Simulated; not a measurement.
**GaLiH₂ (triplet): PBE, r2SCAN, PBE0, B3LYP over vertical spin and charge gaps and displaced geometries, 6-31G**

Aim: run GaLiH₂ (triplet) with these functionals over vertical spin and charge gaps and displaced geometries, and hold them against the top wave-function level at the same points.

Program: an electronic-structure code, Gaussian basis. Level of theory: 6-31G, all electrons in the functionals. These are calculated values, not measurements.

The runs, in order: PBE, r2SCAN, PBE0, B3LYP, at charge 0, triplet; charge 0, singlet; charge 0, quintet; charge 1, doublet; charge 1, quartet; displaced geometry v1; displaced geometry v2.

39 further runs of the same task are left out: 15 for a known fault of the program, 8 that didn't finish, 16 set aside as unsound or not needed. Runs told in other sessions of the task aren't counted.

### Step 1. What is computed

The geometry is a PBE0/def2-TZVP stationary point (not a proven minimum). No spin-orbit coupling is included. The filled d shell of Ga may be among the frozen orbitals whatever the setting's name suggests.

4 atoms, charge 0, spin multiplicity 3.

Atoms are counted from 1 here; the program's logs count them from 0.

Bond lengths: Ga1–Li2 2.341 Å, Ga1–H3 1.647 Å, Ga1–H4 1.647 Å, Li2–H3 1.857 Å, Li2–H4 1.857 Å. Angles: Li2–Ga1–H3 52.0°, Li2–Ga1–H4 52.0°, H3–Ga1–H4 101.2°, Ga1–Li2–H3 44.4°, Ga1–Li2–H4 44.4°, H3–Li2–H4 86.5°, Ga1–H3–Li2 83.6°, Ga1–H4–Li2 83.6°.

Geometry (Å):

```
Ga   -0.0009    0.0000    0.2325
Li   -0.0579    0.0000   -2.1075
H     0.2316   -1.2723   -0.7865
H     0.2316    1.2723   -0.7865
```

No dispersion term is added. B3LYP takes the VWN-RPA correlation.

The geometry shown and the zero of energy belong to the point charge 0, triplet. The yardstick, FCI, and other wave-function levels (R restricted, U unrestricted, valence and pair active spaces) come from earlier runs.

### Step 2. PBE, charge 0, triplet

Contents of in.yaml:

```yaml
crystal:
  periodic: [false, false, false]
  atoms:
    - {symbol: Ga, position_ang: [-0.000932, 0.000000, 0.232544]}
    - {symbol: Li, position_ang: [-0.057897, -0.000001, -2.107496]}
    - {symbol: H, position_ang: [0.231589, -1.272323, -0.786532]}
    - {symbol: H, position_ang: [0.231589, 1.272322, -0.786533]}
basis:
  gaussian: {orbitals: 6-31G}
magnetization: {spin_polarized: true, initial_magnetization: 2}
hamiltonian: {xc: {name: PBE}}
output: {orbitals: {seedname: orbitals}}
```

Command:

```console
$ dft run in.yaml --threads 1 --pin off --events-out ev --progress --plain --max-ram 2393MiB
```

Standard output, shortened:

```text
Functional definition: PBE
  name "PBE"
  cite "Perdew, Burke & Ernzerhof, Phys. Rev. Lett. 77, 3865 (1996) doi:10.1103/PhysRevLett.77.3865"
  parent pbe
[...]
440 factors; integrals over basis functions are off by at most 5.0e-4 eV
[...]
mean field -52594.57749206 eV, -1932.8150729483 hartree, gradient 2.4e-5 eV, S^2 2.001376; 3 other end points of the search recorded, 0 dependent functions left out
reference -52594.57754028 eV, -1932.8150747204 hartree; 19, 17 occupied and 23, 25 virtual orbitals, 440 factors
Total energy: -52594.57754028 eV, -1932.8150747204 hartree
```

It took 1.4 s on 1 thread of AMD EPYC 9B14, shared host.

From the report: ⟨S²⟩ of the determinant 2.001 (pure triplet: 2.00).

### Step 3. PBE, charge 0, singlet

in.yaml, as its differences from that of step 2:

```diff
@@ -9,3 +9,3 @@
   gaussian: {orbitals: 6-31G}
-magnetization: {spin_polarized: true, initial_magnetization: 2}
+magnetization: {spin_polarized: true, initial_magnetization: 0}
 hamiltonian: {xc: {name: PBE}}
```

The command is unchanged.

Standard output, shortened:

```text
Functional definition: PBE
  name "PBE"
  cite "Perdew, Burke & Ernzerhof, Phys. Rev. Lett. 77, 3865 (1996) doi:10.1103/PhysRevLett.77.3865"
  parent pbe
[...]
440 factors; integrals over basis functions are off by at most 5.0e-4 eV
[...]
mean field -52595.29030731 eV, -1932.8412684256 hartree, gradient 3.6e-6 eV, S^2 0.000000; 4 other end points of the search recorded, 0 dependent functions left out
reference -52595.29035015 eV, -1932.8412699997 hartree; 18, 18 occupied and 24, 24 virtual orbitals, 440 factors
Total energy: -52595.29035015 eV, -1932.8412699997 hartree
```

Run time: 2.3 s. Hardware: 1 thread of AMD EPYC 9B14, shared host.

From the report: ⟨S²⟩ of the determinant 0.000 (pure singlet: 0.00).

From charge 0, triplet: -16.4 kcal/mol.

### Step 4. PBE, charge 0, quintet

in.yaml, as its differences from that of step 3:

```diff
@@ -9,3 +9,3 @@
   gaussian: {orbitals: 6-31G}
-magnetization: {spin_polarized: true, initial_magnetization: 0}
+magnetization: {spin_polarized: true, initial_magnetization: 4}
 hamiltonian: {xc: {name: PBE}}
```

The command is unchanged.

Standard output, shortened:

```text
Functional definition: PBE
  name "PBE"
  cite "Perdew, Burke & Ernzerhof, Phys. Rev. Lett. 77, 3865 (1996) doi:10.1103/PhysRevLett.77.3865"
  parent pbe
[...]
440 factors; integrals over basis functions are off by at most 5.0e-4 eV
[...]
mean field -52588.97229375 eV, -1932.6090857094 hartree, gradient 2.5e-5 eV, S^2 6.004204; 5 other end points of the search recorded, 0 dependent functions left out
reference -52588.97233159 eV, -1932.6090871002 hartree; 20, 16 occupied and 22, 26 virtual orbitals, 440 factors
Total energy: -52588.97233159 eV, -1932.6090871002 hartree
```

Run time: 1.9 s. Hardware: 1 thread of AMD EPYC 9B14, shared host.

From the report: ⟨S²⟩ of the determinant 6.004 (pure quintet: 6.00).

From charge 0, triplet: +129.3 kcal/mol.

### Step 5. PBE, charge 1, doublet

in.yaml, as its differences from that of step 4:

```diff
@@ -9,3 +9,4 @@
   gaussian: {orbitals: 6-31G}
-magnetization: {spin_polarized: true, initial_magnetization: 4}
+total_charge: 1
+magnetization: {spin_polarized: true, initial_magnetization: 1}
 hamiltonian: {xc: {name: PBE}}
```

Same command.

Standard output, shortened:

```text
Functional definition: PBE
  name "PBE"
  cite "Perdew, Burke & Ernzerhof, Phys. Rev. Lett. 77, 3865 (1996) doi:10.1103/PhysRevLett.77.3865"
  parent pbe
[...]
440 factors; integrals over basis functions are off by at most 5.0e-4 eV
[...]
mean field -52588.74678773 eV, -1932.6007985162 hartree, gradient 1.4e-5 eV, S^2 0.750677; 0 other end points of the search recorded, 0 dependent functions left out
reference -52588.74686757 eV, -1932.6008014504 hartree; 18, 17 occupied and 24, 25 virtual orbitals, 440 factors
Total energy: -52588.74686757 eV, -1932.6008014504 hartree
```

Run time: 0.84 s. Hardware: 1 thread of AMD EPYC 9B14, shared host.

From the report: ⟨S²⟩ of the determinant 0.751 (pure doublet: 0.75).

From charge 0, triplet: +134.5 kcal/mol.

### Step 6. PBE, charge 1, quartet

in.yaml, as its differences from that of step 5:

```diff
@@ -10,3 +10,3 @@
 total_charge: 1
-magnetization: {spin_polarized: true, initial_magnetization: 1}
+magnetization: {spin_polarized: true, initial_magnetization: 3}
 hamiltonian: {xc: {name: PBE}}
```

Same command.

Standard output, shortened:

```text
Functional definition: PBE
  name "PBE"
  cite "Perdew, Burke & Ernzerhof, Phys. Rev. Lett. 77, 3865 (1996) doi:10.1103/PhysRevLett.77.3865"
  parent pbe
[...]
440 factors; integrals over basis functions are off by at most 5.0e-4 eV
[...]
mean field -52584.25307058 eV, -1932.4356574569 hartree, gradient 3.1e-5 eV, S^2 3.754682; 0 other end points of the search recorded, 0 dependent functions left out
reference -52584.25314042 eV, -1932.4356600236 hartree; 19, 16 occupied and 23, 26 virtual orbitals, 440 factors
Total energy: -52584.25314042 eV, -1932.4356600236 hartree
```

Wall time 0.9 s (1 thread of AMD EPYC 9B14, shared host).

From the report: ⟨S²⟩ of the determinant 3.755 (pure quartet: 3.75).

From charge 0, triplet: +238.1 kcal/mol.

### Step 7. PBE, displaced geometry v1

Contents of in.yaml:

```yaml
crystal:
  periodic: [false, false, false]
  atoms:
    - {symbol: Ga, position_ang: [-0.000750, 0.001123, 0.234524]}
    - {symbol: Li, position_ang: [-0.058548, -0.015021, -2.116669]}
    - {symbol: H, position_ang: [0.278902, -1.228033, -0.838318]}
    - {symbol: H, position_ang: [0.176125, 1.253798, -0.808517]}
basis:
  gaussian: {orbitals: 6-31G}
magnetization: {spin_polarized: true, initial_magnetization: 2}
hamiltonian: {xc: {name: PBE}}
output: {orbitals: {seedname: orbitals}}
```

The command is unchanged.

Standard output, shortened:

```text
Functional definition: PBE
  name "PBE"
  cite "Perdew, Burke & Ernzerhof, Phys. Rev. Lett. 77, 3865 (1996) doi:10.1103/PhysRevLett.77.3865"
  parent pbe
[...]
441 factors; integrals over basis functions are off by at most 5.1e-4 eV
[...]
mean field -52594.55664431 eV, -1932.8143068076 hartree, gradient 1.7e-5 eV, S^2 2.001381; 3 other end points of the search recorded, 0 dependent functions left out
reference -52594.55669248 eV, -1932.8143085776 hartree; 19, 17 occupied and 23, 25 virtual orbitals, 441 factors
Total energy: -52594.55669248 eV, -1932.8143085776 hartree
```

Wall time 1.2 s (1 thread of AMD EPYC 9B14, shared host).

From the report: ⟨S²⟩ of the determinant 2.001 (pure triplet: 2.00).

From charge 0, triplet: +0.5 kcal/mol.

### Step 8. PBE, displaced geometry v2

Contents of in.yaml:

```yaml
crystal:
  periodic: [false, false, false]
  atoms:
    - {symbol: Ga, position_ang: [0.014809, 0.000586, 0.231201]}
    - {symbol: Li, position_ang: [-0.207030, 0.008958, -2.097246]}
    - {symbol: H, position_ang: [0.159077, -1.295787, -0.784462]}
    - {symbol: H, position_ang: [0.242185, 1.193588, -0.766249]}
basis:
  gaussian: {orbitals: 6-31G}
magnetization: {spin_polarized: true, initial_magnetization: 2}
hamiltonian: {xc: {name: PBE}}
output: {orbitals: {seedname: orbitals}}
```

The command is unchanged.

Standard output, shortened:

```text
Functional definition: PBE
  name "PBE"
  cite "Perdew, Burke & Ernzerhof, Phys. Rev. Lett. 77, 3865 (1996) doi:10.1103/PhysRevLett.77.3865"
  parent pbe
[...]
440 factors; integrals over basis functions are off by at most 6.1e-4 eV
[...]
mean field -52594.54246001 eV, -1932.8137855442 hartree, gradient 1.7e-5 eV, S^2 2.001424; 3 other end points of the search recorded, 0 dependent functions left out
reference -52594.54250774 eV, -1932.8137872983 hartree; 19, 17 occupied and 23, 25 virtual orbitals, 440 factors
Total energy: -52594.54250774 eV, -1932.8137872983 hartree
```

It took 1.2 s on 1 thread of AMD EPYC 9B14, shared host.

From the report: ⟨S²⟩ of the determinant 2.001 (pure triplet: 2.00).

From charge 0, triplet: +0.8 kcal/mol.

### Step 9. r2SCAN, charge 0, triplet

Contents of in.yaml:

```yaml
crystal:
  periodic: [false, false, false]
  atoms:
    - {symbol: Ga, position_ang: [-0.000932, 0.000000, 0.232544]}
    - {symbol: Li, position_ang: [-0.057897, -0.000001, -2.107496]}
    - {symbol: H, position_ang: [0.231589, -1.272323, -0.786532]}
    - {symbol: H, position_ang: [0.231589, 1.272322, -0.786533]}
basis:
  gaussian: {orbitals: 6-31G}
magnetization: {spin_polarized: true, initial_magnetization: 2}
hamiltonian: {xc: {name: r2SCAN}}
```

Same command.

Standard output, shortened:

```text
Functional definition: r2SCAN
  name "r2SCAN"
  cite "Furness, Kaplan, Ning, Perdew & Sun, J. Phys. Chem. Lett. 11, 8208 (2020) doi:10.1021/acs.jpclett.0c02405"
  cite "Furness, Kaplan, Ning, Perdew & Sun, J. Phys. Chem. Lett. 11, 9248 (2020) doi:10.1021/acs.jpclett.0c03077"
  parent r2scan
[...]
440 factors; integrals over basis functions are off by at most 5.0e-4 eV
[...]
mean field -52602.89004559 eV, -1933.1205536560 hartree, gradient 4.5e-5 eV, S^2 2.003109; 2 other end points of the search recorded, 0 dependent functions left out
reference -52602.89007362 eV, -1933.1205546861 hartree; 19, 17 occupied and 23, 25 virtual orbitals, 440 factors
Total energy: -52602.89007362 eV, -1933.1205546861 hartree
```

Wall time 2 s (1 thread of AMD EPYC 9B14, shared host).

From the report: ⟨S²⟩ of the determinant 2.003 (pure triplet: 2.00).

### Step 10. r2SCAN, charge 0, singlet

in.yaml, as its differences from that of step 9:

```diff
@@ -9,3 +9,4 @@
   gaussian: {orbitals: 6-31G}
-magnetization: {spin_polarized: true, initial_magnetization: 2}
+magnetization: {spin_polarized: true, initial_magnetization: 0}
 hamiltonian: {xc: {name: r2SCAN}}
+output: {forces: true}
```

The command is unchanged.

Standard output:

```text
Functional definition: r2SCAN
  name "r2SCAN"
  cite "Furness, Kaplan, Ning, Perdew & Sun, J. Phys. Chem. Lett. 11, 8208 (2020) doi:10.1021/acs.jpclett.0c02405"
  cite "Furness, Kaplan, Ning, Perdew & Sun, J. Phys. Chem. Lett. 11, 9248 (2020) doi:10.1021/acs.jpclett.0c03077"
  parent r2scan
  parameter k0 = 0.174
  parameter k1 = 0.065
  parameter a1 = 4.9479
  exchange = r2scan_x(k0 = k0, k1 = k1, a1 = a1)
  correlation = r2scan_c
440 factors; integrals over basis functions are off by at most 5.0e-4 eV
mean field evaluation 1: about -52602.6176 eV, gradient 9.7e0 eV
mean field evaluation 2: about -52603.1192 eV, gradient 6.2e0 eV
mean field evaluation 4: about -52603.3491 eV, gradient 2.6e-1 eV
mean field evaluation 8: about -52603.3435 eV, gradient 5.2e-3 eV
mean field evaluation 16: about -52603.3562 eV, gradient 2.8e-1 eV
mean field evaluation 32: about -52602.5562 eV, gradient 1.6e0 eV
mean field evaluation 64: about -52603.1174 eV, gradient 2.3e0 eV
mean field -52603.35863221 eV, -1933.1377738966 hartree, gradient 1.2e-6 eV, S^2 0.225532; 7 other end points of the search recorded, 0 dependent functions left out
the calculation of the forces begins
reference -52603.35866041 eV, -1933.1377749330 hartree; 18, 18 occupied and 24, 24 virtual orbitals, 440 factors
Total energy: -52603.35866041 eV, -1933.1377749330 hartree
Atom 0 at    -0.000932     0.000000     0.232544 Å, force    -0.277708     0.000001     3.275775 eV/Å
Atom 1 at    -0.057897    -0.000001    -2.107496 Å, force     0.123058    -0.000000    -1.092022 eV/Å
Atom 2 at     0.231589    -1.272323    -0.786532 Å, force     0.077325    -0.240902    -1.091876 eV/Å
Atom 3 at     0.231589     1.272322    -0.786533 Å, force     0.077325     0.240901    -1.091876 eV/Å
Dipole moment:    -0.123102    -0.000000    -1.207733 e Å
```

Run time: 8 s. Hardware: 1 thread of AMD EPYC 9B14, shared host.

From the report: ⟨S²⟩ of the determinant 0.226 (pure singlet: 0.00).

From charge 0, triplet: -10.8 kcal/mol.

### Step 11. r2SCAN, charge 0, quintet

in.yaml, as its differences from that of step 10:

```diff
@@ -9,4 +9,3 @@
   gaussian: {orbitals: 6-31G}
-magnetization: {spin_polarized: true, initial_magnetization: 0}
+magnetization: {spin_polarized: true, initial_magnetization: 4}
 hamiltonian: {xc: {name: r2SCAN}}
-output: {forces: true}
```

The command is unchanged.

Standard output, shortened:

```text
Functional definition: r2SCAN
  name "r2SCAN"
  cite "Furness, Kaplan, Ning, Perdew & Sun, J. Phys. Chem. Lett. 11, 8208 (2020) doi:10.1021/acs.jpclett.0c02405"
  cite "Furness, Kaplan, Ning, Perdew & Sun, J. Phys. Chem. Lett. 11, 9248 (2020) doi:10.1021/acs.jpclett.0c03077"
  parent r2scan
[...]
440 factors; integrals over basis functions are off by at most 5.0e-4 eV
[...]
mean field -52597.16720745 eV, -1932.9102432335 hartree, gradient 2.3e-5 eV, S^2 6.009417; 4 other end points of the search recorded, 0 dependent functions left out
reference -52597.16723196 eV, -1932.9102441340 hartree; 20, 16 occupied and 22, 26 virtual orbitals, 440 factors
Total energy: -52597.16723196 eV, -1932.9102441340 hartree
```

Wall time 4 s (1 thread of AMD EPYC 9B14, shared host).

From the report: ⟨S²⟩ of the determinant 6.009 (pure quintet: 6.00).

From charge 0, triplet: +132.0 kcal/mol.

### Step 12. r2SCAN, charge 1, doublet

in.yaml, as its differences from that of step 11:

```diff
@@ -9,3 +9,5 @@
   gaussian: {orbitals: 6-31G}
-magnetization: {spin_polarized: true, initial_magnetization: 4}
+total_charge: 1
+magnetization: {spin_polarized: true, initial_magnetization: 1}
 hamiltonian: {xc: {name: r2SCAN}}
+output: {forces: true}
```

The command is unchanged.

Standard output:

```text
Functional definition: r2SCAN
  name "r2SCAN"
  cite "Furness, Kaplan, Ning, Perdew & Sun, J. Phys. Chem. Lett. 11, 8208 (2020) doi:10.1021/acs.jpclett.0c02405"
  cite "Furness, Kaplan, Ning, Perdew & Sun, J. Phys. Chem. Lett. 11, 9248 (2020) doi:10.1021/acs.jpclett.0c03077"
  parent r2scan
  parameter k0 = 0.174
  parameter k1 = 0.065
  parameter a1 = 4.9479
  exchange = r2scan_x(k0 = k0, k1 = k1, a1 = a1)
  correlation = r2scan_c
440 factors; integrals over basis functions are off by at most 5.0e-4 eV
mean field evaluation 1: about -52596.1018 eV, gradient 1.0e1 eV
mean field evaluation 2: about -52596.7558 eV, gradient 6.1e0 eV
mean field evaluation 4: about -52596.9988 eV, gradient 3.6e-1 eV
mean field evaluation 8: about -52596.9953 eV, gradient 1.0e-2 eV
mean field evaluation 16: about -52596.9953 eV, gradient 1.9e-5 eV
mean field -52596.99530507 eV, -1932.9039259374 hartree, gradient 1.9e-5 eV, S^2 0.751611; 0 other end points of the search recorded, 0 dependent functions left out
the calculation of the forces begins
reference -52596.99535332 eV, -1932.9039277105 hartree; 18, 17 occupied and 24, 25 virtual orbitals, 440 factors
Total energy: -52596.99535332 eV, -1932.9039277105 hartree
Atom 0 at    -0.000932     0.000000     0.232544 Å, force     0.324461     0.000001     1.302423 eV/Å
Atom 1 at    -0.057897    -0.000001    -2.107496 Å, force     0.087816    -0.000001    -1.787611 eV/Å
Atom 2 at     0.231589    -1.272323    -0.786532 Å, force    -0.206138    -0.017373     0.242594 eV/Å
Atom 3 at     0.231589     1.272322    -0.786533 Å, force    -0.206139     0.017373     0.242594 eV/Å
Dipole moment:    -0.112119    -0.000001    -1.293795 e Å
```

It took 2.1 s on 1 thread of AMD EPYC 9B14, shared host.

From the report: ⟨S²⟩ of the determinant 0.752 (pure doublet: 0.75).

From charge 0, triplet: +135.9 kcal/mol.

### Step 13. r2SCAN, charge 1, quartet

in.yaml, as its differences from that of step 12:

```diff
@@ -10,4 +10,3 @@
 total_charge: 1
-magnetization: {spin_polarized: true, initial_magnetization: 1}
+magnetization: {spin_polarized: true, initial_magnetization: 3}
 hamiltonian: {xc: {name: r2SCAN}}
-output: {forces: true}
```

Same command.

Standard output, shortened:

```text
Functional definition: r2SCAN
  name "r2SCAN"
  cite "Furness, Kaplan, Ning, Perdew & Sun, J. Phys. Chem. Lett. 11, 8208 (2020) doi:10.1021/acs.jpclett.0c02405"
  cite "Furness, Kaplan, Ning, Perdew & Sun, J. Phys. Chem. Lett. 11, 9248 (2020) doi:10.1021/acs.jpclett.0c03077"
  parent r2scan
[...]
440 factors; integrals over basis functions are off by at most 5.0e-4 eV
[...]
mean field -52592.56567890 eV, -1932.7411401784 hartree, gradient 1.4e-5 eV, S^2 3.760807; 0 other end points of the search recorded, 0 dependent functions left out
reference -52592.56572241 eV, -1932.7411417770 hartree; 19, 16 occupied and 23, 26 virtual orbitals, 440 factors
Total energy: -52592.56572241 eV, -1932.7411417770 hartree
```

Run time: 1.8 s. Hardware: 1 thread of AMD EPYC 9B14, shared host.

From the report: ⟨S²⟩ of the determinant 3.761 (pure quartet: 3.75).

From charge 0, triplet: +238.1 kcal/mol.

### Step 14. r2SCAN, displaced geometry v1

Contents of in.yaml:

```yaml
crystal:
  periodic: [false, false, false]
  atoms:
    - {symbol: Ga, position_ang: [-0.000750, 0.001123, 0.234524]}
    - {symbol: Li, position_ang: [-0.058548, -0.015021, -2.116669]}
    - {symbol: H, position_ang: [0.278902, -1.228033, -0.838318]}
    - {symbol: H, position_ang: [0.176125, 1.253798, -0.808517]}
basis:
  gaussian: {orbitals: 6-31G}
magnetization: {spin_polarized: true, initial_magnetization: 2}
hamiltonian: {xc: {name: r2SCAN}}
output: {forces: true}
```

The command is unchanged.

Standard output:

```text
Functional definition: r2SCAN
  name "r2SCAN"
  cite "Furness, Kaplan, Ning, Perdew & Sun, J. Phys. Chem. Lett. 11, 8208 (2020) doi:10.1021/acs.jpclett.0c02405"
  cite "Furness, Kaplan, Ning, Perdew & Sun, J. Phys. Chem. Lett. 11, 9248 (2020) doi:10.1021/acs.jpclett.0c03077"
  parent r2scan
  parameter k0 = 0.174
  parameter k1 = 0.065
  parameter a1 = 4.9479
  exchange = r2scan_x(k0 = k0, k1 = k1, a1 = a1)
  correlation = r2scan_c
441 factors; integrals over basis functions are off by at most 5.1e-4 eV
mean field evaluation 1: about -52602.2800 eV, gradient 1.0e1 eV
mean field evaluation 2: about -52602.7327 eV, gradient 7.6e0 eV
mean field evaluation 4: about -52602.8788 eV, gradient 1.9e-1 eV
mean field evaluation 8: about -52602.8728 eV, gradient 3.2e-2 eV
mean field evaluation 16: about -52600.8074 eV, gradient 5.4e0 eV
mean field -52602.87283760 eV, -1933.1199212739 hartree, gradient 5.4e-5 eV, S^2 2.003055; 0 other end points of the search recorded, 0 dependent functions left out
the calculation of the forces begins
reference -52602.87286577 eV, -1933.1199223090 hartree; 19, 17 occupied and 23, 25 virtual orbitals, 441 factors
Total energy: -52602.87286577 eV, -1933.1199223090 hartree
Atom 0 at    -0.000750     0.001123     0.234524 Å, force     0.030697    -0.083814     0.131846 eV/Å
Atom 1 at    -0.058548    -0.015021    -2.116669 Å, force    -0.081550     0.059696    -0.561382 eV/Å
Atom 2 at     0.278902    -1.228033    -0.838318 Å, force     0.034708    -0.213434     0.284582 eV/Å
Atom 3 at     0.176125     1.253798    -0.808517 Å, force     0.016145     0.237552     0.144954 eV/Å
Dipole moment:     0.032824     0.005162    -0.911772 e Å
```

It took 2.2 s on 1 thread of AMD EPYC 9B14, shared host.

From the report: ⟨S²⟩ of the determinant 2.003 (pure triplet: 2.00).

From charge 0, triplet: +0.4 kcal/mol.

(Continued in part 2 of 3.)
